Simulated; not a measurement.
# Ir3Pt: a trial structure relaxed, part 2 of 2

Where does this trial cell of Ir3Pt go when cell and atoms are let free?

DFT PBE, scalar-relativistic, plane waves, PAW. The steps go on from the part before.

## 4. Spin check on a coarse mesh

Input file input.yaml:

```yaml
crystal:
  lattice:
    - [0.0, 3.124423401, 3.124423401]
    - [3.124423401, 0.0, 3.124423401]
    - [3.124423401, 3.124423401, 0.0]
  atoms:
    - { symbol: Ir, position: [0.25, 0.25, 0.25], spin: 1.0 }
    - { symbol: Ir, position: [0.75, 0.75, 0.75], spin: 1.0 }
    - { symbol: Ir, position: [0.5, 0.5, 0.5], spin: 1.0 }
    - { symbol: Pt, position: [0.0, 0.0, 0.0] }
basis:
  ecutwfc: 420
kpoints:
  mp_grid: { grid: [6, 6, 6] }
hamiltonian:
  xc: pbe
scf:
  occupations: { method: gaussian, width: 0.1 }
  lower_state_search: "off"
output:
  forces: true
  stress: true
  eigenvalues: true
  populations: true
magnetization:
  spin_polarized: true
```

Command:

```
> dft run input.yaml --threads 1 --pin off --max-ram 2560MiB --backend cpu --events-out ev --progress --plain --runs-dir out
```

Standard output, shortened:

```text
[...]
SCF converged after 15 iterations
Magnetization: 1.4303 μB (35.2152 up, 33.7848 down)
Absolute magnetization: 1.4468 μB (∫|ρ↑−ρ↓|, with the PAW one-centre terms)
Spin contamination: 0.0122 ħ² per cell (⟨S²⟩ above its minimum at these occupations)
Per-site moments (μB) at R_I (Å): [(0.4327835967527761, 1.1161548904458871), (0.4327835967527759, 1.116154890445887), (0.4211385913256811, 1.116154890445887), (0.07606016946577937, 1.116154890445887)]
Free energy (F): -48326.820726 eV
[...]
E sigma→0 (E₀):  -48326.796961 eV
Entropy (-TS):   -0.047529 eV (-11.882 meV/atom)
Fermi energy:    23.163471 eV
[...]
--- Forces (eV/Å), atoms counted from 1 ---
  atom   1  Ir     0.00000000     0.00000000     0.00000000
  atom   2  Ir    -0.00000000    -0.00000000     0.00000000
  atom   3  Ir     0.00000000    -0.00000000    -0.00000000
  atom   4  Pt    -0.00000000     0.00000000     0.00000000
[...]
--- Stress (GPa, compression-positive) ---
        0.448837       0.000000      -0.000000
       -0.000000       0.448837      -0.000000
        0.000000       0.000000       0.448837
  P = ⅓ Tr σ = 0.4488 GPa (4.488 kbar)
--- Band table (eV; the first three rows and the last of 32) ---
[...]
--- Löwdin populations: 4 sites ---
  site symbol       q [e]    m [muB]
     0     Ir     16.8160     0.4571
     1     Ir     16.8160     0.4571
     2     Ir     16.7925     0.4532
     3     Pt     17.8803     0.0794
  spilling = 0.010075 (of n_electrons = 69.000000)
```

Run time: 13 s. Hardware: 1 thread of Intel Xeon Platinum 8259CL at 2.50GHz (Skylake/Cascade Lake), shared host; peak memory 0.42 GiB.

Per atom:

| atom | moment in the atom's sphere (μB) | Löwdin electrons |
| --- | --- | --- |
| Ir1 | 0.43 | 16.82 |
| Ir2 | 0.43 | 16.82 |
| Ir3 | 0.42 | 16.79 |
| Pt4 | 0.08 | 17.88 |

The Löwdin counts miss 0.70 of the 69 electrons, which the atomic orbitals do not span, so they are no charges.

The same cell is solved with trial moments on Ir. The largest site moment that stays is 0.43 μB and the cell's total 1.43 μB. The workflow keeps spin only above 0.25 μB on a site, so spin is kept from here on.

## 5. Full relaxation

The end of the coarse run is made exact in the group found at a tolerance of 0.06 Å and reduced to its primitive cell.

Input file input.yaml:

```yaml
crystal:
  lattice:
    - [0.0, 3.124423401, 3.124423401]
    - [3.124423401, 0.0, 3.124423401]
    - [3.124423401, 3.124423401, 0.0]
  atoms:
    - { symbol: Ir, position: [0.25, 0.25, 0.25], spin: 0.48 }
    - { symbol: Ir, position: [0.75, 0.75, 0.75], spin: 0.48 }
    - { symbol: Ir, position: [0.5, 0.5, 0.5], spin: 0.46 }
    - { symbol: Pt, position: [0.0, 0.0, 0.0] }
basis:
  ecutwfc: 420
kpoints:
  mp_grid: { grid: [14, 14, 14] }
hamiltonian:
  xc: pbe
scf:
  occupations: { method: gaussian, width: 0.1 }
output:
  forces: true
  stress: true
  eigenvalues: true
  populations: true
  write_density: true
  write_potential: true
  elf: true
  volumetric_format: npy
magnetization:
  spin_polarized: true
relax:
  adjacent_minimum: "off"
  f_tol: 0.01
  max_steps: 80
  cell: { stress_tol: 0.05 }
```

Command:

```
> dft run input.yaml --threads 1 --pin off --max-ram 2560MiB --backend cpu --events-out ev --progress --plain --runs-dir out
```

Standard output:

```text
Warning: RAYON_NUM_THREADS=1 ignored (pool sized by the plan → 1); use --threads N
[... 9 set-up lines as earlier in the session ...]
Crystal: 4 atoms, lattice volume = 61.001 Å³
Basis set: ecut = 420 eV, 1243 PW (Γ), exchange–correlation on 60×60×60 points (8 copies of the dense FFT grid, shifted against one another)
Bands: 43, of which v1, the nominal top of the filled ones, is band 35 counted from 1 (34 counted from 0)
[... 1 set-up line as earlier in the session ...]
Space group: Fm-3m (ITA 225), of the structure as read, at distance tolerance 3.9e-5 Å
Magnetic group: BNS 225.116 (UNI 1618), of the structure as read, at distance tolerance 3.9e-5 Å
k-points: 104 of 2744
[... 5 set-up lines as earlier in the session ...]
Initial density: superposition of atomic densities (chi_scale 0.1, normalization cell)
Starting moments: Σ|m| = 1.42 μB on 3 of 4 sites
[... 2 set-up lines as earlier in the session ...]
SCF iter   1: F=—  HF=-48326.946485 eV  |F-HF|=—  |Δ(HF+E_count)|=         —  Δρ=4.51e-2 (↑4.13e-2 ↓4.51e-2)  dr2=6.61e0  dr2_m=4.23e-2  M=1.364 μB ∫|m|=1.364 μB  β_m=0.30  ethr=3.10e-3  ⟨swp⟩=4.8  Hψ=27304  notcnv=0  defer=38
Mixer restart at iter 1: flushing history
preconditioner: auto → Kerker (q_TF=auto, 2.785 Å⁻¹)  [metal: Δε(μ)=0.000 eV  Ē_g=7.833 eV  σ=0.100 eV  W_gap=0.00  n_scr=14 (ndim 8)  ℏωp=28.9 eV  f_vac=0.000  D(μ)=9.56/eV (n_scr^D=168)]
spin=Collinear: Kerker preconditioning applied to the charge; magnetization (m = ρ↑ − ρ↓) channel mixes plain (no charge-response kernel on spin).
SCF iter   2: F=—  HF=-48326.756673 eV  |F-HF|=—  |Δ(HF+E_count)|=   1.90e-1  Δρ=2.28e-2 (↑2.28e-2 ↓2.21e-2)  dr2=1.40e0  dr2_m=1.76e-2  M=1.272 μB ∫|m|=1.274 μB  β_m=0.42  ethr=3.10e-3  ⟨swp⟩=2.0  Hψ=11781  notcnv=0  defer=432
SCF iter   3: F=—  HF=-48326.753954 eV  |F-HF|=—  |Δ(HF+E_count)|=   2.72e-3  Δρ=8.50e-3 (↑8.50e-3 ↓7.24e-3)  dr2=9.82e-2  dr2_m=3.46e-3  M=1.203 μB ∫|m|=1.212 μB  β_m=0.61  ethr=2.03e-3  ⟨swp⟩=2.3  Hψ=12585  notcnv=0  defer=432
SCF iter   4: F=—  HF=-48326.818933 eV  |F-HF|=—  |Δ(HF+E_count)|=         —  Δρ=4.07e-3 (↑2.83e-3 ↓4.07e-3)  dr2=7.74e-3  dr2_m=4.21e-3  M=1.007 μB ∫|m|=1.024 μB  β_m=0.61  ethr=1.42e-4  ⟨swp⟩=2.3  Hψ=13803  notcnv=0  defer=426
Mixer restart at iter 4: flushing history
SCF iter   5: F=—  HF=-48326.819356 eV  |F-HF|=—  |Δ(HF+E_count)|=   4.23e-4  Δρ=2.63e-3 (↑1.85e-3 ↓2.63e-3)  dr2=3.05e-3  dr2_m=2.16e-3  M=0.952 μB ∫|m|=0.969 μB  β_m=0.80  ethr=1.12e-5  ⟨swp⟩=1.5  Hψ=12110  notcnv=0  defer=426
SCF iter   6: F=—  HF=-48326.819217 eV  |F-HF|=—  |Δ(HF+E_count)|=   1.40e-4  Δρ=1.24e-3 (↑1.24e-3 ↓1.05e-3)  dr2=1.01e-3  dr2_m=5.47e-4  M=0.840 μB ∫|m|=0.855 μB  β_m=0.84  ethr=4.42e-6  ⟨swp⟩=2.3  Hψ=14377  notcnv=0  defer=426
SCF iter   7: F=—  HF=-48326.819371 eV  |F-HF|=—  |Δ(HF+E_count)|=   1.54e-4  Δρ=7.58e-4 (↑7.58e-4 ↓6.72e-4)  dr2=6.24e-5  dr2_m=2.68e-4  M=0.794 μB ∫|m|=0.809 μB  β_m=0.92  ethr=1.47e-6  ⟨swp⟩=2.1  Hψ=14401  notcnv=0  defer=426
SCF iter   8: F=—  HF=-48326.819486 eV  |F-HF|=—  |Δ(HF+E_count)|=   1.15e-4  Δρ=3.67e-4 (↑3.10e-4 ↓3.67e-4)  dr2=2.19e-5  dr2_m=5.91e-5  M=0.718 μB ∫|m|=0.731 μB  β_m=0.96  ethr=9.05e-8  ⟨swp⟩=2.0  Hψ=16139  notcnv=0  defer=426
SCF iter   9: F=—  HF=-48326.819505 eV  |F-HF|=—  |Δ(HF+E_count)|=   1.91e-5  Δρ=6.73e-5 (↑4.68e-5 ↓6.73e-5)  dr2=4.74e-6  dr2_m=5.93e-7  M=0.668 μB ∫|m|=0.680 μB  β_m=0.98  ethr=3.17e-8  ⟨swp⟩=2.3  Hψ=16382  notcnv=0  defer=426
SCF iter  10: F=—  HF=-48326.819507 eV  |F-HF|=—  |Δ(HF+E_count)|=   1.35e-6  Δρ=2.11e-5 (↑1.65e-5 ↓2.11e-5)  dr2=2.14e-7  dr2_m=1.34e-7  M=0.663 μB ∫|m|=0.675 μB  β_m=0.99  ethr=6.86e-9  ⟨swp⟩=2.0  Hψ=13013  notcnv=0  defer=426
SCF iter  11: F=—  HF=-48326.819507 eV  |F-HF|=—  |Δ(HF+E_count)|=   1.47e-7  Δρ=7.69e-6 (↑7.69e-6 ↓6.27e-6)  dr2=7.61e-8  dr2_m=1.53e-8  M=0.660 μB ∫|m|=0.672 μB  β_m=0.99  ethr=3.11e-10  ⟨swp⟩=2.0  Hψ=15971  notcnv=0  defer=426
SCF iter  12: F=—  HF=-48326.819507 eV  |F-HF|=—  |Δ(HF+E_count)|=   5.16e-8  Δρ=2.33e-6 (↑2.33e-6 ↓9.29e-7)  dr2=4.77e-9  dr2_m=1.01e-9  M=0.659 μB ∫|m|=0.671 μB  β_m=1.00  ethr=1.10e-10  ⟨swp⟩=2.0  Hψ=15147  notcnv=0  defer=426
SCF iter  13: F=—  HF=-48326.819507 eV  |F-HF|=—  |Δ(HF+E_count)|=  8.22e-10  Δρ=2.20e-6 (↑1.54e-6 ↓2.20e-6)  dr2=1.47e-8  dr2_m=2.37e-10  M=0.659 μB ∫|m|=0.671 μB  β_m=1.00  ethr=6.91e-12  ⟨swp⟩=9.5  Hψ=47333  notcnv=0
SCF iter  14: F=-48326.819507 eV  HF=-48326.819507 eV  |F-HF|=2.62e-10  |Δ(HF+E_count)|=  9.82e-10  Δρ=3.67e-7 (↑1.64e-7 ↓3.67e-7)  dr2=2.71e-10  dr2_m=1.23e-11  M=0.659 μB ∫|m|=0.671 μB  ethr=6.91e-12  ⟨swp⟩=5.6  Hψ=35619  notcnv=0
SCF 1 converged in 14 iterations: F = -48326.819507 eV  dr2 = 2.71e-10
relax step   1: F+E_penalty+E_count = -48326.81950684 eV  Δ(F+E_penalty+E_count) = +0.000e0 eV  max|allowed force component| = 5.782e-18 eV/Å  Δτ_max = 0.0000 Å  P = -0.157 GPa  Ω = 61.001 Å³  (14 SCF iters, dr2 threshold 1.00e-7 eV, accepted)
[... 16 lines left out ...]
relax step   2: F+E_penalty+E_count = -48326.81949947 eV  Δ(F+E_penalty+E_count) = +7.369e-6 eV  max|allowed force component| = 6.129e-17 eV/Å  Δτ_max = 0.0000 Å  P = +0.331 GPa  Ω = 60.897 Å³  energy of the carried Pulay correction = +4.913e-5 eV  (8 SCF iters, dr2 threshold 6.19e-8 eV, rejected (line search))
[... 16 lines left out ...]
relax step   3: F+E_penalty+E_count = -48326.81953924 eV  Δ(F+E_penalty+E_count) = -3.240e-5 eV  max|allowed force component| = 5.551e-17 eV/Å  Δτ_max = 0.0000 Å  P = -0.000 GPa  Ω = 60.968 Å³  energy of the carried Pulay correction = +1.582e-5 eV  (11 SCF iters, accepted)
[... 12 lines left out ...]
relax step   4: F+E_penalty+E_count = -48326.81952665 eV  Δ(F+E_penalty+E_count) = +1.258e-5 eV  max|allowed force component| = 5.146e-17 eV/Å  Δτ_max = 0.0000 Å  P = -0.000 GPa  Ω = 60.968 Å³  stress off target by 1.15e-4 GPa  SCF on the basis re-selected at this cell (its energy is not comparable with the rows above)  (6 SCF iters)
basis re-selected at this cell: Δ(F+E_penalty+E_count) = +1.258e-5 eV, ΔP = +0.000 GPa vs the last step (what re-selecting the basis moved, of the pressure what is left beyond the Pulay correction that the steps carried, after the strain that the cell walked since its last selection, with what the two solves' SCF thresholds leave and, on support functions, any second-order correction that the steps lacked; it is no measure of the basis error at this ecutwfc). This SCF's stress stands 1.15e-4 GPa from its target on what of the cell is left free (relax.cell.stress_tol is 5.00e-2 GPa) and its largest allowed force component is 5.15e-17 eV/Å (relax.f_tol is 1.00e-2 eV/Å): within both
SCF converged after 6 iterations
Magnetization: 0.6532 μB (34.8266 up, 34.1734 down)
Absolute magnetization: 0.6650 μB (∫|ρ↑−ρ↓|, with the PAW one-centre terms)
Spin contamination: 0.0117 ħ² per cell (⟨S²⟩ above its minimum at these occupations)
Per-site moments (μB) at R_I (Å): [(0.2282362707540025, 1.1159495307410983), (0.22823627075400232, 1.1159495307410976), (0.1527314052428567, 1.115949530741098), (0.017930625160680308, 1.1159495307410976)]
Free energy (F): -48326.819527 eV
Harris-Foulkes:  -48326.819527 eV  (|F-HF|=2.18e-11)
Internal energy: -48326.781285 eV  (E = F + TS)
E sigma→0 (E₀):  -48326.800406 eV
Entropy (-TS):   -0.038242 eV (-9.561 meV/atom)
Fermi energy:    23.173175 eV
--- Per-component energies (eV) ---
  E_band       = -473.541064
  E_kinetic    = 2505.751467
  E_local      = -4940.596809  (includes V_loc(G=0)·N_el)
  E_nonlocal   = 419.748095
  E_hartree    = 1863.479063
  E_xc         = -1063.553546
  E_vxc        = -1200.185378  (∫ρ·V_xc dr)
  E_paw        = -37124.989522  (= ΣΔE_a)
  E_vpaw       = -985.216968  (= ΣTr[D̂ρ^β])
  E_aug_tail   = 0.000382  (compensation charges beyond the density's cutoff)
  E_ewald      = -9986.620415
  E_smearing   = -0.038242  (= −TS)
  E_closure    = 0.000000  (closes the sum)
  Σ components = -48326.819527   (vs F -48326.819527, Δ=0.00e0)
--- Forces (eV/Å), atoms counted from 1 ---
  atom   1  Ir    -0.00000000     0.00000000     0.00000000
  atom   2  Ir     0.00000000    -0.00000000    -0.00000000
  atom   3  Ir     0.00000000    -0.00000000     0.00000000
  atom   4  Pt     0.00000000    -0.00000000     0.00000000
  max |Σ_I F_I| component: 1.62e-17 eV/Å
--- Stress (GPa, compression-positive) ---
       -0.000115       0.000000      -0.000000
        0.000000      -0.000115       0.000000
       -0.000000       0.000000      -0.000115
  P = ⅓ Tr σ = -0.0001 GPa (-0.001 kbar)
--- Band table (eV; the first three rows and the last of 208) ---
  k-point 0 ↑: bands = ["-75.2107", "-69.0504", "-69.0354", "-68.8905", "-29.4601", "-29.4601", "-29.4601", "-26.0132", "-26.0132", "-26.0132", "-25.9760", "-25.9760", "-25.9760", "-25.6753", "-25.6753", "-25.6753", "13.1004", "16.6023", "16.6023", "18.6084", "18.6084", "18.6084", "18.7987", "18.7987", "18.7987", "19.7447", "19.7447", "19.7447", "22.2480", "22.2480", "23.0164", "23.0164", "23.1507", "23.1507", "24.3651", "24.3651", "24.3651", "28.0917", "28.4354", "30.8465", "30.8465", "30.8465", "33.0076"]
[... 3 lines left out ...]
--- Relaxed structure (3 steps of the walk, 2 accepted, 1 SCFs on fresh bases) ---
  F+E_penalty+E_count = -48326.81952665 eV   max|allowed force component| = 5.146e-17 eV/Å   (the final SCF, on the basis selected at the relaxed cell)
  cell:  # Å, volume = 60.9677 Å³
    - [4.776911280839615e-35, 3.1238485429110767, 3.1238485429110767]
    - [3.1238485429110767, 5.095372032895588e-35, 3.1238485429110767]
    - [3.1238485429110767, 3.1238485429110767, -7.961518801399359e-35]
  atoms:
    - { symbol: Ir, position: [0.25, 0.25, 0.25] }
    - { symbol: Ir, position: [0.7500000000000001, 0.7500000000000001, 0.7500000000000001] }
    - { symbol: Ir, position: [0.5, 0.5, 0.5] }
    - { symbol: Pt, position: [-2.4680531258747306e-36, 2.79913342324817e-36, 2.177103773637466e-36] }
--- Löwdin populations: 4 sites ---
  site symbol       q [e]    m [muB]
     0     Ir     16.8075     0.2393
     1     Ir     16.8075     0.2393
     2     Ir     16.8042     0.1653
     3     Pt     17.8750     0.0216
  spilling = 0.010229 (of n_electrons = 69.000000)
```

Run time: 3.3 min. Hardware: 1 thread of Intel Xeon Platinum 8259CL at 2.50GHz (Skylake/Cascade Lake), shared host; peak memory 0.71 GiB.

The steps of the relaxation:

| step | E - E(step 1) (eV/cell) | largest force component (eV/Å) | pressure (GPa) | volume (Å³) |
| --- | --- | --- | --- | --- |
| 1 | 0.0000 | 0.0000 | -0.16 | 61.00 |
| 2 | 0.0000 | 0.0000 | 0.33 | 60.90 |
| 3 | 0.0000 | 0.0000 | 0.00 | 60.97 |
| 4 | 0.0000 | 0.0000 | 0.00 | 60.97 |

Step 1 is the start. Step 4 repeats the geometry before it on a plane-wave basis chosen anew for that cell, so its energy need not be comparable with the rows above. Step 2 was tried and not accepted.

Lengths and angles in the start's conventional setting:

|  | before | after | change |
| --- | --- | --- | --- |
| a (Å) | 6.249 | 6.248 | 0.0 % |
| b (Å) | 6.249 | 6.248 | 0.0 % |
| c (Å) | 6.249 | 6.248 | 0.0 % |
| volume (Å³/atom) | 15.25 | 15.24 | -0.1 % |
| shortest distance (Å) | 2.706 | 2.705 | 0.0 % |
| space group (0.01 Å) | Fm-3m | Fm-3m | same |

Forces and stress were held to the start's 48 operations: a distortion of lower symmetry was not tested.

By site:

| atom | moment in the atom's sphere (μB) | Löwdin electrons |
| --- | --- | --- |
| Ir1 | 0.23 | 16.81 |
| Ir2 | 0.23 | 16.81 |
| Ir3 | 0.15 | 16.80 |
| Pt4 | 0.02 | 17.87 |

The Löwdin counts miss 0.71 of the 69 electrons, which the atomic orbitals do not span, so they are no charges.

The maps below are laid out on this run's own conventional cell (a, b, c = 6.248, 6.248, 6.248 Å).

Density in a lattice plane of the grid's cell (edges 6.25 and 6.25 Å, at 0.000 of the third edge), which holds Ir and Pt.

Values in e/Å³, 12 rows by 12 columns:
```
 6.81  3.01  0.48  0.23  0.47  2.82  6.25  2.81  0.47  0.23  0.47  3.02
 0.78  0.48  0.27  0.23  0.28  0.47  0.75  0.47  0.28  0.23  0.27  0.47
 0.24  0.23  0.23  0.25  0.23  0.23  0.24  0.23  0.23  0.25  0.23  0.23
 0.75  0.47  0.28  0.23  0.27  0.48  0.78  0.47  0.27  0.23  0.28  0.47
 6.25  2.82  0.47  0.23  0.48  3.01  6.81  3.02  0.47  0.23  0.47  2.81
 9.00  6.25  0.75  0.24  0.78  6.81 11.96  6.81  0.78  0.24  0.75  6.25
 6.25  2.81  0.47  0.23  0.47  3.02  6.81  3.01  0.48  0.23  0.47  2.82
 0.75  0.47  0.28  0.23  0.27  0.47  0.78  0.48  0.27  0.23  0.28  0.47
 0.24  0.23  0.23  0.25  0.23  0.23  0.24  0.23  0.23  0.25  0.23  0.23
 0.78  0.47  0.27  0.23  0.28  0.47  0.75  0.47  0.28  0.23  0.27  0.48
 6.81  3.02  0.47  0.23  0.47  2.81  6.25  2.82  0.47  0.23  0.48  3.01
11.96  6.81  0.78  0.24  0.75  6.25  9.00  6.25  0.75  0.24  0.78  6.81
```
Columns run along the first of these edges and rows up along the second, over one cell in 12 and 12 even steps from the bottom left corner. Atoms in the plane (fractional): Ir at (0.00, 0.50), Ir at (0.50, 0.00), Pt at (0.00, 0.00), Pt at (0.50, 0.50).

ELF in the same plane.

Ten even steps from ' ' (0.21) to '@' (0.69):
```
@@@@%%++..      ::++%%%%##%%%%++..      ..++%%@@
@@##==::          ..++%%@@%%++..          ::==##
==--..          ..  ..--==--..  ..          ..--
              ....      ..      ....            
            ..                      ..          
..      ....                          ....      
==--..  ..          ..--==--..          ..  ..--
@@%%++..          ::==##@@##==::          ..++%%
##%%%%++::      ..++%%@@@@@@%%++..      ..++%%%%
..**@@%%--      ::##@@@@@@@@@@##::      --%%@@**
##%%%%++..      ..++%%@@@@@@%%++..      ::++%%%%
@@%%++..          ::==##@@##==::          ..++%%
==--..  ..          ..--==--..          ..  ..--
..      ....                          ....      
            ..                      ..          
              ....      ..      ....            
==--..          ..  ..--==--..  ..          ..--
@@##==::          ..++%%@@%%++..          ::==##
@@@@%%++..      ..++%%%%##%%%%++::      ..++%%@@
@@@@@@##::      --%%@@**..**@@%%--      ::##@@@@
```
Columns run along the first of these edges and rows up along the second, over one cell in 24 and 20 even steps from the bottom left corner. Atoms in the plane (fractional): Ir at (0.00, 0.50), Ir at (0.50, 0.00), Pt at (0.00, 0.00), Pt at (0.50, 0.50).

Both are smooth fields of the valence electrons: close to the nuclei they are not physical.

Spin density (up less down) in a lattice plane of the grid's cell (edges 6.25 and 6.25 Å, at 0.000 of the third edge), which holds Ir and Pt.

Values in e/Å³, 12 rows by 12 columns:
```
0.02 0.00 0.00 0.00 0.01 0.03 0.09 0.03 0.01 0.00 0.00 0.00
0.00 0.00 0.00 0.00 0.00 0.01 0.02 0.01 0.00 0.00 0.00 0.00
0.00 0.00 0.00 0.00 0.00 0.00 0.00 0.00 0.00 0.00 0.00 0.00
0.02 0.01 0.00 0.00 0.00 0.00 0.00 0.00 0.00 0.00 0.00 0.01
0.09 0.03 0.01 0.00 0.00 0.00 0.02 0.00 0.00 0.00 0.01 0.03
0.05 0.09 0.02 0.00 0.00 0.02 0.01 0.02 0.00 0.00 0.02 0.09
0.09 0.03 0.01 0.00 0.00 0.00 0.02 0.00 0.00 0.00 0.01 0.03
0.02 0.01 0.00 0.00 0.00 0.00 0.00 0.00 0.00 0.00 0.00 0.01
0.00 0.00 0.00 0.00 0.00 0.00 0.00 0.00 0.00 0.00 0.00 0.00
0.00 0.00 0.00 0.00 0.00 0.01 0.02 0.01 0.00 0.00 0.00 0.00
0.02 0.00 0.00 0.00 0.01 0.03 0.09 0.03 0.01 0.00 0.00 0.00
0.01 0.02 0.00 0.00 0.02 0.09 0.05 0.09 0.02 0.00 0.00 0.02
```
Columns run along the first of these edges and rows up along the second, over one cell in 12 and 12 even steps from the bottom left corner. Atoms in the plane (fractional): Ir at (0.00, 0.50), Ir at (0.50, 0.00), Pt at (0.00, 0.00), Pt at (0.50, 0.50).

## 6. Summary of results

The summary covers parts 1 to 2. Changes of volume or cell count from the first structure of part 1.

| quantity | value |
| --- | --- |
| symmetry at the end (tolerance 0.05 Å) | space group Fm-3m (No. 225) |
| conventional cell | a = 6.248 Å, b = 6.248 Å, c = 6.248 Å, α = 90.00°, β = 90.00°, γ = 90.00° |
| volume | 15.24 Å³/atom |
| energy over the elements | +0.54 eV/atom |
| gap on the mesh | none (metal) |
| total moment | 0.65 μB/cell |

In words: The space group Fm-3m (No. 225) is kept, and the volume per atom shrinks by 4.9 % from the first guess. The formation energy is positive, so the separate elements lie lower. No finished test with a distortion of lower symmetry is shown, so the end may be a saddle point. The runs treat Ir, Pt without spin-orbit coupling. Other magnetic orders were not searched.
